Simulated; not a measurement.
# Cu2OF2: bonding charge in real space, part 2 of 3

For Cu2OF2 at its listed geometry, this session asks how the density differs from that of free atoms, which states sit where, where an added electron goes, how expansion changes the bonding charge and how the density follows a moved atom.

DFT r2SCAN, scalar-relativistic, plane waves, PAW. The steps go on from the part before.

### Step 4. Energy-resolved densities and projections

The windows are set from the levels of the base run, in eV from its Fermi level.

The input, input.yaml:

```yaml
crystal:
  lattice:
    - [5.6992700509, 0.0, 0.0]
    - [-1.7747258898, 5.4647885868, 0.0]
    - [-1.9485228431, -2.7344931777, 5.0784232619]
  atoms:
    - { symbol: Cu, position: [0.500767, 0.003022, 0.002011], spin: -0.68 }
    - { symbol: Cu, position: [0.502839, 0.504278, 0.002362], spin: 0.68 }
    - { symbol: Cu, position: [0.502384, 0.503098, 0.501136], spin: 0.68 }
    - { symbol: Cu, position: [0.001665, 0.501048, 0.500961], spin: -0.68 }
    - { symbol: O, position: [0.626444, 0.376382, 0.249564] }
    - { symbol: O, position: [0.378401, 0.630796, 0.753373] }
    - { symbol: F, position: [0.631439, 0.889686, 0.262922] }
    - { symbol: F, position: [0.87835, 0.626179, 0.763203] }
    - { symbol: F, position: [0.123955, 0.373192, 0.238244] }
    - { symbol: F, position: [0.369514, 0.117936, 0.743765] }
magnetization:
  spin_polarized: true
basis:
  ecutwfc: 500
  fft_grid_basis: typed
kpoints:
  mp_grid: { grid: [6, 6, 6] }
hamiltonian:
  xc: r2scan
  pseudopotentials: { kind: paw }
scf:
  occupations: { method: gaussian, width: 0.05 }
  n_extra_bands: 12
output:
  forces: true
  stress: false
  eigenvalues: true
  bader: false
  write_density: false
  volumetric_format: npy
  populations: true
  band_densities:
    - { e_range: [-1.13, -0.52] }
    - { e_range: [0.52, 1.13] }
    - { e_range: [-7.57, -5.21] }
    - { e_range: [-5.21, -2.87] }
    - { e_range: [0.5, 1.37] }
    - { e_range: [-7.58, -0.5] }
    - { e_range: [-19.96, -19.49] }
  dos:
    e_range: [-30, 8]
    de: 0.02
    method: { smearing: { sigma: 0.03, scheme: gaussian } }
    projected: { site_lists: { Cu: [Cu], F: [F], O: [O] } }
checkpoint:
  read: start.run
  write: ck
  compress: false
  write_wavefunctions: false
  write_every: 100000
```

On the command line:

```
$ dft run input.yaml --threads 2 --pin off --max-ram 4096MiB --backend cpu --events-out ev --progress --plain --runs-dir out
```

Log:

```text
Warning: checkpoint.read: spin seed differs: saved dc2048269a52…, current cb5a8591da31…; the loaded state replaces the seed-built initial guess (but the starting_ns of a DFT+U solve that opens without the state's occupation matrices), so the run may converge into the producing seed's basin, or, where the symmetry group that follows from this deck's starting moments and starting_ns does not hold the saved magnetisation, lose that magnetisation at its first build. Where atoms have moved since the state was saved, this difference can also decide whether moments are moved with them. A self-consistent run of this deck without the state starts from its starting moments and, under a DFT+U term, its starting_ns
Warning: RAYON_NUM_THREADS=2 ignored (pool sized by the plan → 2); use --threads N
scf.n_extra_bands = 12 over 58 filled bands (N_el = 116.0): the run solves 70 bands
Engine: dft, x86_64-unknown-linux-gnu
Pseudopotentials: kind: paw
Pseudopotential: Cu, paw, valence charge 19, recommended cutoff 500 eV (meta_gga), Cu.paw
Pseudopotential: O, paw, valence charge 6, recommended cutoff 500 eV (meta_gga), O.paw
Pseudopotential: F, paw, valence charge 7, recommended cutoff 500 eV (meta_gga), F.paw
Functional definition: r2SCAN
  parameter k0 = 0.174
  parameter k1 = 0.065
  parameter a1 = 4.9479
  exchange = r2scan_x(k0 = k0, k1 = k1, a1 = a1)
  correlation = r2scan_c
Crystal: 10 atoms, lattice volume = 158.169 Å³
Basis set: ecut = 500 eV, 4043 PW (Γ), exchange–correlation on 180×180×180 points (64 copies of the dense FFT grid, shifted against one another)
Bands: 70, of which v1, the nominal top of the filled ones, is band 58 counted from 1 (57 counted from 0)
Symmetry: 1 space group operations
Space group: P1 (ITA 1), of the structure as read, at distance tolerance 5.4e-5 Å
Magnetic group: BNS 1.1 (UNI 1), of the structure as read, at distance tolerance 5.4e-5 Å
k-points: 112 of 216 (time reversal used)
Non-local potential: Cu, projectors of the file, l = 0: 3, l = 1: 2, l = 2: 3, l = 3: 1
Non-local potential: O, projectors of the file, l = 0: 2, l = 1: 2, l = 2: 1
Non-local potential: F, projectors of the file, l = 0: 2, l = 1: 2, l = 2: 1
PAW form: soft (Blöchl's): semilocal exchange-correlation on the pseudo side does not see the compensation charge
PAW frozen core: Cu, regenerated for the run's functional (the file was generated under x = pbe(κ = 0.804, μ = 0.2195149727645171), c = pbe(β = 0.06672455060314922))
PAW frozen core: O, regenerated for the run's functional (the file was generated under x = pbe(κ = 0.804, μ = 0.2195149727645171), c = pbe(β = 0.06672455060314922))
PAW frozen core: F, regenerated for the run's functional (the file was generated under x = pbe(κ = 0.804, μ = 0.2195149727645171), c = pbe(β = 0.06672455060314922))
PAW one-centre angular grid: Cu, 590 points (default); XC on 160 Gauss nodes
PAW one-centre angular grid: O, 302 points (default); XC on 160 Gauss nodes
PAW one-centre angular grid: F, 302 points (default); XC on 160 Gauss nodes
Initial density: read from a saved state, or passed on in memory by an earlier SCF of this step, an earlier step, the calling program or the single point that the run made first
Stability of the state it starts from, as read at its close in the collinear treatment: not read, because the mixer in use, unlike msr1, does not test its closes by its own steps (another_mixer); its run was given moments
Starting moments: Σ|m| = 2.72 μB on 4 of 10 sites; this step starts from the density that it was given
Initial wavefunctions: pseudopotential atomic-orbital guess
Functional: x = r2scan, c = r2scan; τ floored in thin density (d = 2e-4 eV/Å³)
iter 1 solved again at ethr=7.33e-8 eV; its pass at ethr=3.10e-3 eV (dr2=8.51e-5 eV) is discarded
SCF iter   1: F=—  HF=-30897.652360 eV  |F-HF|=—  |Δ(HF+E_count)|=         —  Δρ=2.11e-6 (↑1.96e-6 ↓2.11e-6)  dr2=6.28e-9  dr2_τ=1.60e-10  dr2_m=2.52e-9  M=0.000 μB ∫|m|=3.606 μB  β_m=0.30  ethr=7.33e-8  ⟨swp⟩=3.0  Hψ=101475  notcnv=0
eigensolver tolerance schedule: the retry pair's looser diagonalisation over-reported the residual by 13541.11 of it (diagonalisation noise at 0.47 of the residual, at the tolerance the schedule requests for it); recorded, not acted on — ethr = c·dr2/N_el stays at c = 1.0e-1
preconditioner: auto → Resta (q_TF=auto, 2.591 Å⁻¹)  ε∞=5.3  [insulator: Δε(μ)=1.055 eV  Ē_g=13.064 eV  σ=0.050 eV  W_gap=1.00  n_scr=44 (ndim 8)  ℏωp=27.1 eV  f_vac=0.350  D(μ)=0.00/eV (n_scr^D=0)  ε∞_Penn≈5.3]
spin=Collinear: Resta preconditioning applied to the charge; magnetization (m = ρ↑ − ρ↓) channel mixes plain (no charge-response kernel on spin).
SCF iter   2: F=-30897.652359 eV  HF=-30897.652359 eV  |F-HF|=9.16e-9  |Δ(HF+E_count)|=   3.70e-8  Δρ=1.58e-6 (↑1.45e-6 ↓1.58e-6)  dr2=1.63e-9  dr2_τ=7.21e-11  dr2_m=1.75e-9  M=0.000 μB ∫|m|=3.606 μB  ethr=5.42e-12  ⟨swp⟩=6.9  Hψ=55352  notcnv=0
SCF 1 converged in 2 iterations: F = -30897.652359 eV  dr2 = 1.63e-9
this state was not tested for a lower state beside it, because the mixer in use, unlike msr1, does not test its closes by its own steps (another_mixer; see scf.mixing.algorithm and scf.lower_state_search)
SCF converged after 2 iterations
Magnetization: 0.0000 μB (58.0000 up, 58.0000 down)
Absolute magnetization: 3.5877 μB (∫|ρ↑−ρ↓|, with the PAW one-centre terms)
Spin contamination: 1.8812 ħ² per cell (⟨S²⟩ above its minimum at these occupations)
Per-site moments (μB) at R_I (Å): [(-0.6816001723574271, 0.7851764130947395), (0.6770520037044625, 0.7900904438638799), (0.6807657767297945, 0.7885887068844278), (-0.6787628537316557, 0.7899595725552504), (0.0011184702197883987, 0.7851764130947395), (0.000574038262724161, 0.7857837239197568), (-0.0005041355269579041, 0.7959712473814439), (0.0006231593213720567, 0.8011014148391811), (0.00036724405162660454, 0.8021850349986379), (-0.0005308325329440463, 0.7936055208457031)]
Free energy (F): -30897.652359 eV
Harris-Foulkes:  -30897.652359 eV  (|F-HF|=9.16e-9)
Internal energy: -30897.652359 eV  (E = F + TS)
E sigma→0 (E₀):  -30897.652359 eV
Fermi energy:    4.010560 eV
--- Per-component energies (eV) ---
  E_band       = -2756.251276
  E_kinetic    = 2357.334329
  E_local      = -29363.570588  (includes V_loc(G=0)·N_el)
  E_nonlocal   = 1962.420557
  E_hartree    = 12823.820896
  E_xc         = -788.710975
  E_vxc        = -1158.419517  (∫ρ·V_xc dr)
  E_paw        = -7829.506495  (= ΣΔE_a)
  E_vpaw       = -2283.528387  (= ΣTr[D̂ρ^β])
  E_aug_tail   = 0.007056  (compensation charges beyond the density's cutoff)
  E_vtau       = 81.861612  (kinetic-family band-sum trace: ∫τ·v_τ [+ j·A + Jᵃ·Aᵃ] dr)
  E_ewald      = -10058.053260
  E_core_change = -1.393880  (= ΣΔE_core)
  E_smearing   = -0.000000  (= −TS)
  E_closure    = 0.000000  (closes the sum)
  Σ components = -30897.652359   (vs F -30897.652359, Δ=0.00e0)
--- Forces (eV/Å), atoms counted from 1 ---
  atom   1  Cu     0.01228338    -0.01593775     0.00243175
  atom   2  Cu    -0.02454285     0.01718075    -0.01585429
  atom   3  Cu    -0.03978351    -0.01847877     0.01948471
  atom   4  Cu     0.01589850     0.00979199     0.01443396
  atom   5  O     -0.00782367     0.18838710     0.16684034
  atom   6  O      0.02329033    -0.21667695    -0.13505525
  atom   7  F      0.09564926    -0.23256209    -0.37421150
  atom   8  F      0.07016980     0.02384915    -0.42101620
  atom   9  F     -0.07047280     0.00389887     0.46109878
  atom  10  F     -0.07468702     0.24050967     0.28185805
  max |Σ_I F_I| component: 3.80e-5 eV/Å
--- Band table (eV; the first three rows and the last of 224) ---
  k-point 0 ↑: bands = ["-113.3791", "-113.3612", "-112.0939", "-112.0320", "-69.6993", "-69.6501", "-69.4989", "-69.4949", "-68.3334", "-68.3253", "-67.9725", "-67.9492", "-67.9173", "-67.9130", "-67.8848", "-67.8564", "-20.4074", "-20.3008", "-20.2293", "-20.2007", "-15.9194", "-15.5123", "-3.5395", "-3.1791", "-2.4577", "-2.3060", "-2.0695", "-1.8546", "-1.6144", "-1.4802", "-1.3540", "-1.0976", "-0.9670", "-0.7273", "-0.6126", "-0.2874", "-0.0096", "0.4660", "0.5506", "0.5848", "0.7753", "0.9054", "0.9481", "1.0920", "1.1300", "1.1807", "1.2397", "1.3404", "1.3761", "1.6124", "1.6587", "1.7165", "1.9611", "2.1086", "2.1747", "2.4744", "2.7366", "3.4343", "5.1261", "5.3520", "6.7008", "10.3742", "11.3680", "11.5681", "11.6548", "12.3306", "12.5046", "12.8274", "13.6098", "13.8895"]
  k-point 1 ↑: bands = ["-113.3791", "-113.3612", "-112.0939", "-112.0320", "-69.6993", "-69.6501", "-69.4989", "-69.4949", "-68.3334", "-68.3253", "-67.9725", "-67.9492", "-67.9173", "-67.9131", "-67.8848", "-67.8564", "-20.3991", "-20.3057", "-20.2300", "-20.2031", "-15.8943", "-15.5418", "-3.4287", "-3.1274", "-2.5033", "-2.3018", "-2.0839", "-1.8295", "-1.8055", "-1.3969", "-1.3343", "-1.0614", "-0.9899", "-0.6907", "-0.6228", "-0.2902", "-0.0449", "0.1844", "0.2172", "0.4605", "0.8244", "0.9989", "1.0562", "1.1142", "1.1883", "1.2798", "1.3017", "1.3412", "1.4125", "1.6546", "1.7485", "1.8068", "2.0044", "2.1152", "2.1802", "2.4581", "2.7598", "3.3502", "5.0901", "5.3067", "6.9843", "10.5331", "11.1967", "11.3700", "11.5266", "11.7704", "12.4611", "12.6932", "13.1867", "14.7494"]
  k-point 2 ↑: bands = ["-113.3791", "-113.3612", "-112.0939", "-112.0320", "-69.6992", "-69.6502", "-69.4989", "-69.4950", "-68.3333", "-68.3254", "-67.9725", "-67.9491", "-67.9172", "-67.9132", "-67.8849", "-67.8564", "-20.3773", "-20.3210", "-20.2304", "-20.2086", "-15.8247", "-15.6204", "-3.1240", "-2.9895", "-2.6238", "-2.3382", "-2.1246", "-2.1033", "-1.7099", "-1.4869", "-1.2069", "-1.0464", "-0.9774", "-0.7293", "-0.5620", "-0.2576", "-0.1679", "-0.1285", "-0.0624", "0.1244", "0.9744", "1.0360", "1.1162", "1.1422", "1.1957", "1.2763", "1.3318", "1.3600", "1.5025", "1.6339", "2.0776", "2.0920", "2.1153", "2.1739", "2.1916", "2.4253", "2.7885", "3.1213", "5.0157", "5.2101", "7.7338", "9.9318", "10.9180", "11.3748", "11.5019", "11.8280", "11.9498", "12.3352", "13.0345", "14.4366"]
  k-point 111 ↓: bands = ["-113.3794", "-113.3279", "-112.0986", "-112.0707", "-69.6867", "-69.6104", "-69.5054", "-69.4766", "-68.3364", "-68.2861", "-67.9751", "-67.9569", "-67.9502", "-67.9253", "-67.9195", "-67.8946", "-20.3117", "-20.2973", "-20.2720", "-20.2498", "-15.7519", "-15.7272", "-2.8395", "-2.8191", "-2.4295", "-2.3756", "-1.8023", "-1.7573", "-1.6742", "-1.5755", "-1.4756", "-1.4357", "-0.8992", "-0.8828", "-0.6900", "-0.6516", "-0.3141", "-0.2647", "0.0134", "0.0769", "1.0791", "1.1527", "1.2246", "1.2565", "1.2843", "1.3272", "1.4612", "1.5086", "1.5666", "1.5963", "1.9731", "1.9912", "2.0209", "2.0376", "2.2070", "2.2233", "2.7412", "2.8623", "4.6318", "4.7784", "10.0689", "10.0979", "10.2579", "10.3735", "10.7433", "10.7837", "12.5628", "12.6929", "15.7959", "15.9508"]
--- Löwdin populations: 10 sites ---
  site symbol       q [e]    m [muB]
     0     Cu     17.7266    -0.6242
     1     Cu     17.7343     0.6264
     2     Cu     17.7345     0.6243
     3     Cu     17.7338    -0.6258
     4      O      6.9980     0.0014
     5      O      6.9996     0.0005
     6      F      7.6346    -0.0020
     7      F      7.6332     0.0012
     8      F      7.6335     0.0009
     9      F      7.6333    -0.0021
  spilling = 0.004643 (of n_electrons = 116.000000)
--- Band densities, each state counted as filled ---
  window                                       electrons  max residual (eV)  cut levels
  e_range: [-1.13, -0.52]            0.870370 + 0.949074             3.4e-6           0
  e_range: [0.52, 1.13]              1.592593 + 1.870370             5.0e-4           0
  e_range: [-7.57, -5.21]            9.000000 + 8.953704             4.7e-6           0
  e_range: [-5.21, -2.87]          11.837963 + 11.592593             2.5e-6           0
  e_range: [0.5, 1.37]               2.000000 + 2.000000             5.0e-4           0
  e_range: [-7.58, -0.5]           36.000000 + 36.000000             4.7e-6           0
  e_range: [-19.96, -19.49]          2.000000 + 2.000000             4.7e-6           0
```

Wall time 6.6 min (2 threads of AMD EPYC (Zen 3), shared host); peak memory 2.2 GiB.

```tsv
window (eV from the valence-band maximum)	what it holds	electrons a cell	main Löwdin character
−19.43 to −18.96 eV	a separate group of bands (semicore or deep states)	4.00	O 2s (85 %)
−7.0 to 0.0 eV	the whole upper valence band	72.00	Cu 3d (50 %), F 2p (30 %) and O 2p (15 %)
−7.0 to −4.7 eV	the lower third of the upper valence band	17.95	F 2p (45 %), Cu 3d (25 %) and O 2p (25 %)
−4.7 to −2.3 eV	the middle third of the upper valence band	23.43	F 2p (50 %), Cu 3d (40 %) and O 2p (10 %)
−0.6 to 0.0 eV	the top of the valence band	1.82	Cu 3d (45 %), O 2p (35 %) and F 2p (15 %)
+1.0 to +1.9 eV	a separate group of bands	4.00	Cu 3d (65 %), O 2p (15 %) and F 2p (15 %)
+1.1 to +1.7 eV	the bottom of the conduction band	3.46	Cu 3d (65 %), O 2p (15 %) and F 2p (15 %)
```

Density of the top of the valence band, scaled to one electron a cell, in a lattice plane of the grid's cell (edges 5.70 and 5.75 Å, at 0.250 of the third edge), which holds O and F.

Values in 10⁻³ per Å³, 12 rows by 12 columns:
```
 -0.02   0   0.02   0.02  -0.04   0.04   1.18  49.93  48.24   1.87   0.19   0.03
  0.04   0.01  -0.01   0.02   0.02   0.16   2.42  34.26  25.15   1.24  -0.07   0.03
  0.07   0.02  -0.01   0.03  -0.01   0.11   0.50   4.63   2.59   0.58   0.21   0.16
  0.18   0   0.06   0.06  -0.14   0.13   0.47   0.80   1.04   0.81   0.71   0.27
  0.21   0.04   0.10   0.12   0.06   0.07   0.32   0.99   3.33   4.36   2.18   0.68
  0.50   0.89   2.94   1.23   0.36   0.28   0.83   4.31  31.68  23.47   4.20   0.78
  3.14  32.74  58.72  10.43   0.24   0.79   4.80  36.38 195.96  37.16   3.02   0.96
  5.66  31.94  40.94   3.78   0.72   2.90  32.92 202.55  28.97   5.72   0.72   0.70
  0.55   1.56   0.52   0.43   0.47   3.84  22.31  30.56   3.58   0.92   0.26   0.47
  0.04   0.01   0.04   0.12   0.54   1.60   3.45   2.42   0.64   0.19  -0.06   0.11
 -0.03   0.03  -0.01   0.12   0.17   0.49   0.49   0.72   0.43   0.40  -0.04  -0.09
  0.01  -0.03   0.02   0.08   0.15   0.17   0.40   3.83   9.76   1.36   0.21  -0.01
```
Columns run along the first of these edges and rows up along the second, over one cell in 12 and 12 even steps from the bottom left corner. Atoms in the plane (fractional): O at (0.63, 0.38), F at (0.63, 0.89), F at (0.12, 0.37).

Projected on a minimal set of atomic orbitals (Löwdin), they are Cu 3d (45 %), O 2p (35 %) and F 2p (15 %). In space (atomic cells sized by Bader volumes) the density divides as Cu about 55 %, O about 30 % and F about 20 %. Its net spin polarisation is −4 % (up less down). The states are tightly held on the atoms.

[end of part 2 of 3]
